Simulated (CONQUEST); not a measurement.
# Sc2C (P-3m1) in CONQUEST: reference runs

Aim: a first look at Sc2C with PBE, on the cell as given and on a disturbed one.

All numbers are computed with CONQUEST 1.3; they aren't measurements. Logs are shortened: lines on timing, memory, paths and dates and some standing lists are left out, and cuts for length are marked.

### 1 The structure

It takes space group P-3m1 (No. 164, trigonal). The conventional cell has a = 3.333 Å, b = 3.333 Å, c = 5.650 Å, α = 90.00°, β = 90.00°, γ = 120.00°. Around Sc (site symmetry 3m) lie 3 C at 2.28 Å. C (site symmetry -3m) has 6 Sc at 2.28 Å as nearest neighbours.

The cell comes from a database or a generator and needn't be the stable form of this composition.

### 2 Single point, PBE

Input file Conquest_input:

```
IO.Title Sc2C
IO.Coordinates coords.dat
IO.FractionalAtomicCoords T
IO.Iprint 2
IO.Iprint_init 1
General.NumberOfSpecies 2
General.PseudopotentialType hamann
AtomMove.TypeOfRun static
AtomMove.FullStress T
Grid.GridCutoff 150
DM.SolutionMethod diagon
Diag.MPMesh T
Diag.GammaCentred T
Diag.MPMeshX 8
Diag.MPMeshY 5
Diag.MPMeshZ 5
Diag.kT 0.00183747
minE.SCTolerance 1e-6
SC.MaxIters 100
IO.AtomChargeOutput T
IO.DumpChargeDensity T
IO.DumpTotPot T
%block ChemicalSpeciesLabel
1 44.960 Sc
2 12.010 C
%endblock
```

Input file coords.dat:

```
    6.2981494371     0.0000000000     0.0000000000
    0.0000000000    10.6767034626     0.0000000000
    0.0000000000     0.0000000000    10.9087148181
6
  0.0000000000   0.2824363300   0.6666666670 1 T T T
  0.5000000000   0.2824363300   0.1666666670 1 T T T
  0.0000000000   0.7175636700   0.3333333330 1 T T T
  0.5000000000   0.7175636700   0.8333333330 1 T T T
  0.0000000000   0.5000000000   0.0000000000 2 T T T
  0.5000000000   0.5000000000   0.5000000000 2 T T T
```

Potentials or basis: PseudoDojo NC PBE, DZP, grid cutoff 150 Ha.

Command:

```
$ Conquest
```

The log of the run:

```text
Simulation cell dimensions:     6.2981 a0 x    10.6767 a0 x    10.9087 a0

      Atomic coordinates (a0)
         Atom         X         Y         Z  Species
            1    0.0000    3.0155    7.2725        1
            2    3.1491    3.0155    1.8181        1
            3    0.0000    7.6612    3.6362        1
            4    3.1491    7.6612    9.0906        1
            5    0.0000    5.3384    0.0000        2
            6    3.1491    5.3384    5.4544        2

         Monkhorst-Pack mesh:   8 x   5 x   5 gamma-centred
        This calculation includes non-local pseudopotentials,
         with a maximum core radius of      8.11966410

    Job title: Sc2C
    Job to be run: static calculation

[... 5 lines left out ...]
      Using Fermi-Dirac smearing

    Integration grid size:     36 x   60 x   64

    Integration grid spacing:  0.175 a0 x 0.178 a0 x 0.170 a0

    Number of species:  2
    --------------------------------------------------------
    |   #  mass (au)  Charge (e)  SF Rad (a0)  NSF  Label  |
    --------------------------------------------------------
    |   1     44.960      11.000        8.363   19  Sc     |
    |   2     12.010       4.000        6.584   13  C      |
    --------------------------------------------------------
          SCF tolerance:                 0.00000100
          SCF iterations:               100

    The functional used will be GGA PBE96

           radial cut-off to be used is taken to be max PAO cut-off radius for this species:    8.119664

           greatest ang. mom. for making density from PAOs:  2

           radial cut-off to be used is taken to be max PAO cut-off radius for this species:    6.247137

           greatest ang. mom. for making density from PAOs:  2
    Minimum blocs/proc is     2160. Maximum blocs/proc is     2160
    set_atom_dens: In set_atomic_density, electrons :      52.000000000000
 matrix_size & matrix_size_padH =          102         102

    Screened ion int: energy:    -152.949024530844 Ha

    new_SC_potl: Starting.  Tolerance:  0.10000E-05

    PulayMixSC: Starting Pulay mixing, A_up =  0.500 A_dn =  0.500
    PulayMixSC: Spin non-polarised calculation.
          Harris-Foulkes Energy            :      -205.973532732595260 Ha
          GroundState Energy (E-(1/2)TS)   :      -205.974350387780134 Ha
          Free Energy (E-TS)               :      -205.975168042964981 Ha
          DFT Total Energy                 :      -204.797205354938683 Ha
          Total number of electrons        :        51.999999999998501
    PulayMixSC: Pulay iteration     1 residual:              0.66617E-02
          Harris-Foulkes Energy            :      -206.097589200066238 Ha
          GroundState Energy (E-(1/2)TS)   :      -206.098978033443558 Ha
          Free Energy (E-TS)               :      -206.100366866820849 Ha
          DFT Total Energy                 :      -203.568992075130609 Ha
          Total number of electrons        :        52.000035186567516
    PulayMixSC: Pulay iteration     2 residual:              0.90503E-02
          Harris-Foulkes Energy            :      -205.696218284983047 Ha
          GroundState Energy (E-(1/2)TS)   :      -205.697103076144828 Ha
          Free Energy (E-TS)               :      -205.697987867306580 Ha
          DFT Total Energy                 :      -205.626530099234031 Ha
          Total number of electrons        :        52.000054088400496
    PulayMixSC: Pulay iteration     3 residual:              0.13799E-02
          Harris-Foulkes Energy            :      -205.680911591792352 Ha
          GroundState Energy (E-(1/2)TS)   :      -205.681777724218051 Ha
          Free Energy (E-TS)               :      -205.682643856643722 Ha
          DFT Total Energy                 :      -205.674473286057776 Ha
          Total number of electrons        :        52.000062266569728
    PulayMixSC: Pulay iteration     4 residual:              0.89827E-03
          Harris-Foulkes Energy            :      -205.679111957235023 Ha
          GroundState Energy (E-(1/2)TS)   :      -205.679984669522668 Ha
          Free Energy (E-TS)               :      -205.680857381810313 Ha
          DFT Total Energy                 :      -205.677843720550698 Ha
          Total number of electrons        :        52.000076323410418
    PulayMixSC: Pulay iteration     5 residual:              0.38693E-03
          Harris-Foulkes Energy            :      -205.678801038065728 Ha
          GroundState Energy (E-(1/2)TS)   :      -205.679657434050313 Ha
          Free Energy (E-TS)               :      -205.680513830034897 Ha
          DFT Total Energy                 :      -205.678603384974423 Ha
          Total number of electrons        :        52.000084318488092
    PulayMixSC: Pulay iteration     6 residual:              0.89193E-04
          Harris-Foulkes Energy            :      -205.678769435798046 Ha
          GroundState Energy (E-(1/2)TS)   :      -205.679625360162362 Ha
          Free Energy (E-TS)               :      -205.680481284526707 Ha
          DFT Total Energy                 :      -205.678729875744779 Ha
          Total number of electrons        :        52.000087472402505
    PulayMixSC: Pulay iteration     7 residual:              0.29815E-04
          Harris-Foulkes Energy            :      -205.678769623789151 Ha
          GroundState Energy (E-(1/2)TS)   :      -205.679620801179112 Ha
          Free Energy (E-TS)               :      -205.680471978569045 Ha
          DFT Total Energy                 :      -205.678769610670912 Ha
          Total number of electrons        :        52.000088609503962
    PulayMixSC: Pulay iteration     8 residual:              0.43423E-05
          Harris-Foulkes Energy            :      -205.678768907872893 Ha
          GroundState Energy (E-(1/2)TS)   :      -205.679620214362700 Ha
          Free Energy (E-TS)               :      -205.680471520852535 Ha
          DFT Total Energy                 :      -205.678768833560525 Ha
          Total number of electrons        :        52.000088857256500
    PulayMixSC: Pulay iteration     9 residual:              0.24826E-05
          Harris-Foulkes Energy            :      -205.678769600583450 Ha
          GroundState Energy (E-(1/2)TS)   :      -205.679620760890884 Ha
          Free Energy (E-TS)               :      -205.680471921198318 Ha
          DFT Total Energy                 :      -205.678769598254689 Ha
          Total number of electrons        :        52.000087586216075
    PulayMixSC: Pulay iteration    10 residual:              0.44227E-06
    PulayMixSC: Reached SCF tolerance of  0.44227E-06 after     10 iterations
      | Number of electrons      =        52.000088
      |* band energy as 2Tr[K.H] =       -53.753676441421234 Ha
      |  screened ion-ion energy =      -152.949024530844497 Ha
      |  Ha correction           =         0.147472263560835 Ha
      |  XC correction           =         0.876486454407919 Ha
      | GS Energy as E-(1/2)TS   =      -205.679620760890884 Ha
      | Free Energy as E-TS      =      -205.680471921198318 Ha
      |* Harris-Foulkes energy   =      -205.678769600583450 Ha
      |* DFT total energy        =      -205.678769598254689 Ha
      |  estimated accuracy      =        -0.000000002328761 Ha

    force: Forces on atoms (Ha/a0)
    force:  Atom   X              Y              Z
    force:     1  -0.0000000000  -0.0003753153  -0.0004118760
    force:     2  -0.0000000000  -0.0003753153  -0.0004118760
    force:     3   0.0000000000   0.0003753153   0.0004118760
    force:     4  -0.0000000000   0.0003753153   0.0004118760
    force:     5   0.0000000000   0.0000000000   0.0000000000
    force:     6   0.0000000000   0.0000000000  -0.0000000000

    force: Maximum force :        0.00041188(Ha/a0) on atom         4 in z direction
    force: Force Residual:        0.00045498 Ha/a0
    force: Total stress:          0.07779594     0.00000000     0.00000000 GPa
                             0.00000000    -0.58110687    -0.03719192
                             0.00000000    -0.03719192     0.23856540
    force: Average pressure:      0.08824851 GPa

    force: Finished force
    get_E_and_F: Change in energy during last step of electronic optimisation: -0.69271E-06

    BIBLIOGRAPHY: Please consider citing the following references in the conquest.bib file

    CONQUEST:         Bowler2002pt, Miyazaki2004, Nakata2020
    Basis:            Bowler2019
    DM:               Bowler:2006xr
    Pseudopotentials: Hamann2013, Bowler2019
    XC functional:    Perdew1996
```

Run time: 2.2 min. Hardware: 1 thread of Intel Xeon 6975P-C (Granite Rapids), shared host; peak memory 1.6 GiB.

What came out:

| Quantity | Value |
| --- | --- |
| Free energy | -5596.8508 eV |
| Pressure | 0.1 GPa |
| Largest force | 0.029 eV/Å |
| Band gap on the k mesh | none (metal or under the smearing width) |
| Mulliken charges | Sc +0.71; C -1.41 e |

Forces on the atoms (eV/Å):
```
Sc   0.000 -0.019 -0.021
Sc   0.000 -0.019 -0.021
Sc   0.000  0.019  0.021
Sc   0.000  0.019  0.021
C    0.000  0.000  0.000
C    0.000  0.000  0.000
```

Caveat: 

[end of part 1 of 2]
